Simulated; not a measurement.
# TiH+ (triplet): one geometry, many settings at distance Ti1–H2 = 3.760 Å

What do other methods and options give for TiH+ (triplet) at this geometry, and how long do they take?

Method: the settings change from run to run; program: unnamed code, Gaussian basis.

48 further runs of the same task are left out: 30 for a known fault of the program, 18 that didn't finish. Runs told in other sessions of the task aren't counted.

## Step 1: The system

The geometry derives from a PBE0/def2-TZVP stationary point (not a proven minimum). One bond is set to the value named and the two fragments are kept rigid.

2 atoms, charge 1, spin multiplicity 3.

Atoms are counted from 1 here; the program's logs count them from 0.

No contacts short enough for the rule that draws bonds.

## Step 2: HF (UHF)/def2-SVP

Contents of in.yaml:

```yaml
crystal:
  periodic: [false, false, false]
  atoms:
    - {symbol: Ti, position_ang: [0.000000, 0.000000, 0.000000]}
    - {symbol: H, position_ang: [0.000000, 0.000000, 3.760000]}
basis:
  gaussian: {orbitals: def2-SVP}
total_charge: 1
magnetization: {spin_polarized: true, initial_magnetization: 2}
hamiltonian: {xc: hf}
scf: {lower_state_search: off}
output: {orbitals: {seedname: orbitals}}
```

On the command line:

```bash
> dft run in.yaml --threads 1 --pin off --events-out ev --progress --plain --max-ram 2393MiB
```

The program printed:

```text
Functional definition: HF
  name "HF"
  cite "Fock, Z. Phys. 61, 126 (1930) doi:10.1007/BF01340294"
  parent pbe
  exchange = exact_x
  correlation = 0
these checks for a lower state are left out or cut short: stability, starts, cluster_reference, orbital_swaps, neighbouring_geometries, increment
401 factors; integrals over basis functions are off by at most 2.3e-4 eV
mean field evaluation 1: about -23084.2795 eV, gradient 1.3e1 eV
mean field evaluation 2: about -23084.2873 eV, gradient 1.3e1 eV
mean field evaluation 4: about -23086.5461 eV, gradient 1.5e0 eV
mean field evaluation 8: about -23086.5303 eV, gradient 1.0e0 eV
mean field evaluation 16: about -23090.6802 eV, gradient 7.7e-2 eV
mean field -23090.68023670 eV, -848.5668472733 hartree, gradient 4.9e-6 eV, S^2 2.986174; 0 other end points of the search recorded, 0 dependent functions left out
reference -23090.68023670 eV, -848.5668472733 hartree; 12, 10 occupied and 24, 26 virtual orbitals, 401 factors
Total energy: -23090.68023670 eV, -848.5668472733 hartree
Checks for a lower state left out: stability, starts, cluster_reference, orbital_swaps, neighbouring_geometries, increment
```

Run time: 0.27 s. Hardware: 1 thread of Arm Neoverse V1, shared host.

From the report: ⟨S²⟩ of the determinant 2.986 (pure triplet: 2.00). The determinant of HF (⟨S²⟩ 2.99) is far from a pure spin state, so its energy mixes those of several spin states; that is harmless only where they are near-degenerate.

## Step 3: CCSDT(Q) on UHF/def2-mTZVP

Contents of in.yaml:

```yaml
crystal:
  periodic: [false, false, false]
  atoms:
    - {symbol: Ti, position_ang: [0.000000, 0.000000, 0.000000]}
    - {symbol: H, position_ang: [0.000000, 0.000000, 3.760000]}
basis:
  gaussian: {orbitals: def2-mTZVP}
total_charge: 1
magnetization: {spin_polarized: true, initial_magnetization: 2}
correlation: {method: ccsdt_q, electrons: outside_noble_gas}
```

Same command.

The program printed:

```text
Functional definition: HF
  name "HF"
  cite "Fock, Z. Phys. 61, 126 (1930) doi:10.1007/BF01340294"
  parent pbe
  exchange = exact_x
  correlation = 0
602 factors; integrals over basis functions are off by at most 1.7e-7 eV
mean field evaluation 1: about -23087.7020 eV, gradient 1.2e1 eV
mean field evaluation 2: about -23087.7240 eV, gradient 1.2e1 eV
mean field evaluation 4: about -23089.8982 eV, gradient 1.9e0 eV
mean field evaluation 8: about -23089.9349 eV, gradient 5.7e-1 eV
mean field evaluation 16: about -23093.4859 eV, gradient 1.8e-4 eV
mean field evaluation 32: about -23093.4863 eV, gradient 4.5e-3 eV
mean field evaluation 64: about -23090.0143 eV, gradient 1.1e1 eV
mean field evaluation 96: about -23093.9724 eV, gradient 7.6e-5 eV
mean field evaluation 128: about -23093.4892 eV, gradient 7.4e-1 eV
mean field evaluation 160: about -23093.4835 eV, gradient 1.2e-4 eV
mean field evaluation 192: about -23092.8450 eV, gradient 8.3e-1 eV
mean field evaluation 224: about -23091.9155 eV, gradient 3.3e0 eV
mean field evaluation 256: about -23092.2128 eV, gradient 6.9e-1 eV
mean field evaluation 288: about -23089.9225 eV, gradient 4.4e-2 eV
mean field evaluation 320: about -23090.1745 eV, gradient 2.0e0 eV
mean field evaluation 352: about -23093.6723 eV, gradient 9.2e-7 eV
mean field evaluation 384: about -23093.9783 eV, gradient 2.3e-1 eV
mean field evaluation 416: about -23093.9723 eV, gradient 3.3e-3 eV
mean field evaluation 448: about -23093.2002 eV, gradient 3.6e0 eV
mean field evaluation 480: about -23093.9630 eV, gradient 6.2e-1 eV
mean field evaluation 512: about -23093.9770 eV, gradient 1.3e0 eV
mean field evaluation 544: about -23093.9722 eV, gradient 1.8e-6 eV
mean field evaluation 576: about -23091.3866 eV, gradient 1.1e1 eV
mean field evaluation 608: about -23092.8605 eV, gradient 9.3e-1 eV
mean field evaluation 640: about -23092.8882 eV, gradient 5.9e-1 eV
mean field evaluation 672: about -23089.9555 eV, gradient 2.2e1 eV
mean field evaluation 704: about -23093.6740 eV, gradient 3.8e-2 eV
mean field evaluation 736: about -23093.9724 eV, gradient 1.4e-3 eV
mean field evaluation 768: about -23093.4835 eV, gradient 2.2e-2 eV
mean field evaluation 800: about -23091.5234 eV, gradient 1.0e-1 eV
mean field evaluation 832: about -23091.5401 eV, gradient 1.1e-1 eV
mean field evaluation 864: about -23093.2354 eV, gradient 7.0e-4 eV
mean field evaluation 896: about -23093.3515 eV, gradient 7.9e-1 eV
mean field evaluation 928: about -23092.7994 eV, gradient 2.1e-1 eV
mean field evaluation 960: about -23092.8861 eV, gradient 2.6e-1 eV
mean field evaluation 992: about -23092.8814 eV, gradient 1.7e-2 eV
mean field evaluation 1024: about -23092.4335 eV, gradient 1.9e-2 eV
mean field evaluation 1056: about -23091.2778 eV, gradient 4.7e-1 eV
mean field evaluation 1088: about -23089.9144 eV, gradient 1.0e-1 eV
mean field evaluation 1120: about -23089.8951 eV, gradient 6.7e-1 eV
mean field evaluation 1152: about -23090.3110 eV, gradient 1.2e1 eV
mean field evaluation 1184: about -23092.8806 eV, gradient 2.9e-2 eV
mean field evaluation 1216: about -23092.8775 eV, gradient 1.4e-4 eV
mean field evaluation 1248: about -23092.8906 eV, gradient 4.0e-2 eV
mean field evaluation 1280: about -23092.6953 eV, gradient 7.0e-2 eV
mean field evaluation 1312: about -23092.7268 eV, gradient 7.1e-1 eV
mean field evaluation 1344: about -23092.7014 eV, gradient 1.1e-2 eV
mean field evaluation 1376: about -23092.8828 eV, gradient 3.0e-2 eV
mean field evaluation 1408: about -23092.2011 eV, gradient 3.0e0 eV
mean field evaluation 1440: about -23091.9781 eV, gradient 2.9e0 eV
mean field evaluation 1472: about -23092.0912 eV, gradient 1.1e-1 eV
mean field evaluation 1504: about -23092.8871 eV, gradient 2.8e-3 eV
mean field evaluation 1536: about -23091.2945 eV, gradient 1.3e0 eV
mean field evaluation 1568: about -23091.3414 eV, gradient 5.7e-2 eV
mean field evaluation 1600: about -23093.4795 eV, gradient 3.0e-1 eV
mean field evaluation 1632: about -23093.4859 eV, gradient 1.0e-2 eV
mean field evaluation 1664: about -23092.7901 eV, gradient 3.7e0 eV
mean field evaluation 1696: about -23093.9722 eV, gradient 6.7e-3 eV
mean field evaluation 1728: about -23091.5040 eV, gradient 2.8e-1 eV
mean field evaluation 1760: about -23093.4835 eV, gradient 2.3e-2 eV
mean field evaluation 1792: about -23093.1915 eV, gradient 7.2e-3 eV
mean field evaluation 1824: about -23092.8807 eV, gradient 8.8e-3 eV
mean field evaluation 1856: about -23091.9423 eV, gradient 1.1e1 eV
mean field evaluation 1888: about -23092.1821 eV, gradient 3.6e0 eV
mean field evaluation 1920: about -23092.3262 eV, gradient 1.2e-1 eV
mean field evaluation 1952: about -23092.7011 eV, gradient 4.5e-2 eV
mean field evaluation 1984: about -23092.7757 eV, gradient 1.2e0 eV
mean field evaluation 2016: about -23092.1889 eV, gradient 1.1e0 eV
mean field evaluation 2048: about -23092.3414 eV, gradient 4.2e-4 eV
mean field evaluation 2080: about -23092.2025 eV, gradient 7.8e-1 eV
mean field evaluation 2112: about -23092.2757 eV, gradient 1.9e-3 eV
mean field evaluation 2144: about -23092.1791 eV, gradient 2.3e-3 eV
mean field evaluation 2176: about -23092.1843 eV, gradient 6.3e-4 eV
mean field evaluation 2208: about -23091.2709 eV, gradient 3.8e-2 eV
mean field evaluation 2240: about -23092.1903 eV, gradient 2.5e-2 eV
mean field evaluation 2272: about -23091.3678 eV, gradient 8.3e-1 eV
mean field evaluation 2304: about -23091.1398 eV, gradient 4.7e0 eV
mean field evaluation 2336: about -23088.8896 eV, gradient 1.8e1 eV
mean field evaluation 2368: about -23088.7306 eV, gradient 1.8e1 eV
mean field evaluation 2400: about -23093.6287 eV, gradient 4.2e-1 eV
mean field evaluation 2432: about -23092.7452 eV, gradient 4.4e-1 eV
mean field evaluation 2464: about -23091.5348 eV, gradient 2.7e-1 eV
mean field -23093.97242022 eV, -848.6878327863 hartree, gradient 3.9e-10 eV, S^2 2.986722; 63 other end points of the search recorded, 0 dependent functions left out
determinant -23093.97242022 eV, -848.6878327863 hartree, with singles and doubles -23094.14743135 eV, -848.6942643268 hartree
determinant -23093.97219300 eV, -848.6878244362 hartree, with singles and doubles -23094.14707357 eV, -848.6942511784 hartree
determinant -23093.67417994 eV, -848.6768726580 hartree, with singles and doubles -23094.11299439 eV, -848.6929987918 hartree
determinant -23093.67230355 eV, -848.6768037022 hartree, with singles and doubles -23094.11006547 eV, -848.6928911560 hartree
determinant -23093.49645652 eV, -848.6703414431 hartree, with singles and doubles -23093.93294671 eV, -848.6863821615 hartree
determinant -23093.49575187 eV, -848.6703155477 hartree, with singles and doubles -23093.93204421 eV, -848.6863489955 hartree
determinant -23093.49388085 eV, -848.6702467890 hartree, with singles and doubles -23093.92874819 eV, -848.6862278688 hartree
determinant -23093.48673274 eV, -848.6699841008 hartree, with singles and doubles -23093.81352901 eV, -848.6819936422 hartree
determinant -23093.48593711 eV, -848.6699548618 hartree, with singles and doubles -23093.80934303 eV, -848.6818398103 hartree
determinant -23093.48350717 eV, -848.6698655631 hartree, with singles and doubles -23093.80566527 eV, -848.6817046549 hartree
determinant -23093.23539438 eV, -848.6607475863 hartree, with singles and doubles -23093.87080297 eV, -848.6840984212 hartree
determinant -23093.23514781 eV, -848.6607385249 hartree, with singles and doubles -23093.86837959 eV, -848.6840093637 hartree
determinant -23093.19320528 eV, -848.6591971655 hartree, with singles and doubles -23093.73945850 eV, -848.6792716012 hartree
determinant -23093.19153365 eV, -848.6591357340 hartree, with singles and doubles -23093.73781561 eV, -848.6792112259 hartree
determinant -23092.89068182 eV, -848.6480796335 hartree, with singles and doubles -23093.56941295 eV, -848.6730225422 hartree
determinant -23092.88717005 eV, -848.6479505782 hartree, with singles and doubles -23093.56334297 eV, -848.6727994747 hartree
determinant -23092.88068078 eV, -848.6477121018 hartree, with singles and doubles -23093.61905723 eV, -848.6748469360 hartree
determinant -23092.87745952 eV, -848.6475937227 hartree, with singles and doubles -23093.61712361 eV, -848.6747758767 hartree
determinant -23092.79962954 eV, -848.6447335240 hartree, with singles and doubles -23092.73110396 eV, -848.6422152552 hartree
determinant -23092.79484498 eV, -848.6445576945 hartree, with singles and doubles -23092.73977751 eV, -848.6425340025 hartree
determinant -23092.70138145 eV, -848.6411229730 hartree, with singles and doubles -23093.46103887 eV, -848.6690398682 hartree
determinant -23092.70053263 eV, -848.6410917797 hartree, with singles and doubles -23093.44907777 eV, -848.6686003060 hartree
determinant -23092.69603467 eV, -848.6409264827 hartree, with singles and doubles -23093.46275908 eV, -848.6691030851 hartree
determinant -23092.43345787 eV, -848.6312769633 hartree, with singles and doubles -23092.54502468 eV, -848.6353769676 hartree
determinant -23092.34844489 eV, -848.6281527939 hartree, with singles and doubles -23093.03483441 eV, -848.6533771434 hartree
determinant -23092.34137760 eV, -848.6278930755 hartree, with singles and doubles -23093.02608673 eV, -848.6530556722 hartree
determinant -23092.32017295 eV, -848.6271138191 hartree, with singles and doubles -23093.27947570 eV, -848.6623675449 hartree
determinant -23092.31298401 eV, -848.6268496304 hartree, with singles and doubles -23093.26859371 eV, -848.6619676394 hartree
determinant -23092.27566121 eV, -848.6254780427 hartree, with singles and doubles -23093.26949545 eV, -848.6620007776 hartree
determinant -23092.27443920 eV, -848.6254331347 hartree, with singles and doubles -23093.26929417 eV, -848.6619933807 hartree
determinant -23092.19137873 eV, -848.6223807188 hartree, with singles and doubles -23093.14813768 eV, -848.6575409617 hartree
determinant -23092.18426877 eV, -848.6221194325 hartree, with singles and doubles -23093.11859905 eV, -848.6564554371 hartree
determinant -23092.17915234 eV, -848.6219314071 hartree, with singles and doubles -23093.14150817 eV, -848.6572973317 hartree
determinant -23092.10353000 eV, -848.6191523376 hartree, with singles and doubles -23092.34308128 eV, -848.6279556846 hartree
determinant -23092.09193817 eV, -848.6187263456 hartree, with singles and doubles -23092.29868467 eV, -848.6263241395 hartree
determinant -23091.55732139 eV, -848.5990795415 hartree, with singles and doubles -23092.41917979 eV, -848.6307522532 hartree
determinant -23091.55382414 eV, -848.5989510198 hartree, with singles and doubles -23092.41553939 eV, -848.6306184711 hartree
determinant -23091.52339220 eV, -848.5978326667 hartree, with singles and doubles -23092.43714186 eV, -848.6314123471 hartree
determinant -23091.52230018 eV, -848.5977925355 hartree, with singles and doubles -23092.43829190 eV, -848.6314546104 hartree
determinant -23091.34259012 eV, -848.5911883128 hartree, with singles and doubles -23092.40824040 eV, -848.6303502381 hartree
determinant -23091.34023566 eV, -848.5911017880 hartree, with singles and doubles -23092.23443349 eV, -848.6239629521 hartree
determinant -23091.33976783 eV, -848.5910845956 hartree, with singles and doubles -23092.41139708 eV, -848.6304662439 hartree
determinant -23091.32535295 eV, -848.5905548585 hartree, with singles and doubles -23092.37437579 eV, -848.6291057368 hartree
determinant -23091.27077424 eV, -848.5885491280 hartree, with singles and doubles -23092.27744732 eV, -848.6255436812 hartree
determinant -23089.92271777 eV, -848.5390089663 hartree, with singles and doubles -23090.96766869 eV, -848.5774102045 hartree
determinant -23093.97242022 eV, -848.6878327863 hartree, with singles and doubles -23094.15982585 eV, -848.6947198163 hartree
determinant -23093.97219300 eV, -848.6878244362 hartree, with singles and doubles -23094.15910074 eV, -848.6946931690 hartree
determinant -23093.67417994 eV, -848.6768726580 hartree, with singles and doubles -23094.14133265 eV, -848.6940402035 hartree
determinant -23093.67230355 eV, -848.6768037022 hartree, with singles and doubles -23094.13933021 eV, -848.6939666153 hartree
determinant -23093.49645652 eV, -848.6703414431 hartree, with singles and doubles -23093.93845205 eV, -848.6865844792 hartree
determinant -23093.49575187 eV, -848.6703155477 hartree, with singles and doubles -23093.93713818 eV, -848.6865361952 hartree
determinant -23093.49388085 eV, -848.6702467890 hartree, with singles and doubles -23093.93348464 eV, -848.6864019302 hartree
determinant -23093.48673274 eV, -848.6699841008 hartree, with singles and doubles -23094.02551634 eV, -848.6897840328 hartree
determinant -23093.48593711 eV, -848.6699548618 hartree, with singles and doubles -23094.02437904 eV, -848.6897422377 hartree
determinant -23093.48350717 eV, -848.6698655631 hartree, with singles and doubles -23094.02090207 eV, -848.6896144616 hartree
determinant -23093.23539438 eV, -848.6607475863 hartree, with singles and doubles -23093.87948727 eV, -848.6844175633 hartree
determinant -23093.23514781 eV, -848.6607385249 hartree, with singles and doubles -23093.87906420 eV, -848.6844020160 hartree
determinant -23093.19320528 eV, -848.6591971655 hartree, with singles and doubles -23093.87122270 eV, -848.6841138461 hartree
determinant -23093.19153365 eV, -848.6591357340 hartree, with singles and doubles -23093.87162612 eV, -848.6841286716 hartree
determinant -23092.88068078 eV, -848.6477121018 hartree, with singles and doubles -23094.03996852 eV, -848.6903151408 hartree
determinant -23092.87745952 eV, -848.6475937227 hartree, with singles and doubles -23094.03958759 eV, -848.6903011416 hartree
determinant -23092.89068182 eV, -848.6480796335 hartree, with singles and doubles -23093.55781168 eV, -848.6725962035 hartree
determinant -23092.88717005 eV, -848.6479505782 hartree, with singles and doubles -23093.55388649 eV, -848.6724519554 hartree
determinant -23092.79962954 eV, -848.6447335240 hartree, with singles and doubles -23092.74093963 eV, -848.6425767093 hartree
determinant -23092.79484498 eV, -848.6445576945 hartree, with singles and doubles -23092.72654107 eV, -848.6420475720 hartree
determinant -23092.70138145 eV, -848.6411229730 hartree, with singles and doubles -23093.45686898 eV, -848.6688866278 hartree
determinant -23092.70053263 eV, -848.6410917797 hartree, with singles and doubles -23093.45581537 eV, -848.6688479084 hartree
determinant -23092.69603467 eV, -848.6409264827 hartree, with singles and doubles -23093.45226837 eV, -848.6687175583 hartree
determinant -23092.43345787 eV, -848.6312769633 hartree, with singles and doubles -23092.74647627 eV, -848.6427801773 hartree
determinant -23092.34844489 eV, -848.6281527939 hartree, with singles and doubles -23093.04740239 eV, -848.6538390081 hartree
determinant -23092.34137760 eV, -848.6278930755 hartree, with singles and doubles -23093.03357838 eV, -848.6533309852 hartree
determinant -23092.32017295 eV, -848.6271138191 hartree, with singles and doubles -23093.27560401 eV, -848.6622252628 hartree
determinant -23092.31298401 eV, -848.6268496304 hartree, with singles and doubles -23093.26153876 eV, -848.6617083745 hartree
determinant -23092.27566121 eV, -848.6254780427 hartree, with singles and doubles -23093.25396429 eV, -848.6614300180 hartree
determinant -23092.27443920 eV, -848.6254331347 hartree, with singles and doubles -23093.25327335 eV, -848.6614046263 hartree
determinant -23092.19137873 eV, -848.6223807188 hartree, with singles and doubles -23093.15098714 eV, -848.6576456773 hartree
determinant -23092.18426877 eV, -848.6221194325 hartree, with singles and doubles -23093.13708323 eV, -848.6571347180 hartree
determinant -23092.17915234 eV, -848.6219314071 hartree, with singles and doubles -23093.14082879 eV, -848.6572723650 hartree
determinant -23092.10353000 eV, -848.6191523376 hartree, with singles and doubles -23092.31597510 eV, -848.6269595508 hartree
determinant -23092.09193817 eV, -848.6187263456 hartree, with singles and doubles -23092.29333551 eV, -848.6261275615 hartree
determinant -23091.55732139 eV, -848.5990795415 hartree, with singles and doubles -23092.38560557 eV, -848.6295184234 hartree
determinant -23091.55382414 eV, -848.5989510198 hartree, with singles and doubles -23092.38155004 eV, -848.6293693857 hartree
determinant -23091.52339220 eV, -848.5978326667 hartree, with singles and doubles -23092.42676956 eV, -848.6310311724 hartree
determinant -23091.52230018 eV, -848.5977925355 hartree, with singles and doubles -23092.43110095 eV, -848.6311903478 hartree
determinant -23091.34259012 eV, -848.5911883128 hartree, with singles and doubles -23092.41372403 eV, -848.6305517581 hartree
determinant -23091.34023566 eV, -848.5911017880 hartree, with singles and doubles -23092.19781203 eV, -848.6226171383 hartree
determinant -23091.33976783 eV, -848.5910845956 hartree, with singles and doubles -23092.42018159 eV, -848.6307890688 hartree
determinant -23091.32535295 eV, -848.5905548585 hartree, with singles and doubles -23092.37838219 eV, -848.6292529691 hartree
determinant -23091.27077424 eV, -848.5885491280 hartree, with singles and doubles -23092.28690667 eV, -848.6258913059 hartree
determinant -23090.96907685 eV, -848.5774619533 hartree, with singles and doubles -23093.56457640 eV, -848.6728448026 hartree
9 core orbitals not correlated: weight in the atoms' cores, before any rotation towards them, 1.000 or more for the frozen orbitals, at most 0.000 for the correlated occupied ones
[... 1 line left out ...]
second order -0.13312322 eV of doubles, -0.00000000 eV of singles
[... 121 lines left out ...]
perturbative correction -0.00004169 eV, -0.0000015322 hartree
Total energy: -23094.17007312 eV, -848.6950963966 hartree
```

It took 33 s on 1 thread of Arm Neoverse V1, shared host.

From the report: ⟨S²⟩ of the determinant 2.987 (pure triplet: 2.00); correlation -0.1977 eV; T1 0.024; largest double amplitude 0.25. The determinant of CCSDT(Q) (⟨S²⟩ 2.99) is far from a pure spin state, so its energy mixes those of several spin states; high orders of coupled cluster remove much of that, low ones don't.

## Step 4: MP2 on ROHF/def2-SVP

Contents of in.yaml:

```yaml
crystal:
  periodic: [false, false, false]
  atoms:
    - {symbol: Ti, position_ang: [0.000000, 0.000000, 0.000000]}
    - {symbol: H, position_ang: [0.000000, 0.000000, 3.760000]}
basis:
  gaussian: {orbitals: def2-SVP}
total_charge: 1
magnetization: {spin_polarized: false, initial_magnetization: 2}
correlation: {method: mp2, electrons: outside_noble_gas}
scf: {lower_state_search: off}
```

The command is unchanged.

The program printed, cut to the lines that bear on the results:

```text
Functional definition: HF
  name "HF"
  cite "Fock, Z. Phys. 61, 126 (1930) doi:10.1007/BF01340294"
  parent pbe
[...]
401 factors; integrals over basis functions are off by at most 2.3e-4 eV
[...]
mean field -23088.46445423 eV, -848.4854187697 hartree, gradient 1.1e-6 eV, S^2 2.000000; 0 other end points of the search recorded, 0 dependent functions left out
9 core orbitals not correlated: weight in the atoms' cores, before any rotation towards them, 1.000 or more for the frozen orbitals, at most 0.000 for the correlated occupied ones
reference -23088.46445423 eV, -848.4854187697 hartree; 3, 1 occupied and 24, 26 virtual orbitals, 401 factors
second order -0.42243682 eV of doubles, -0.00043230 eV of singles
Total energy: -23088.88732335 eV, -848.5009589233 hartree
Checks for a lower state left out: stability, starts, cluster_reference, orbital_swaps, neighbouring_geometries, increment
```

Wall time 0.24 s (1 thread of Arm Neoverse V1, shared host).

[end of part 1 of 2]
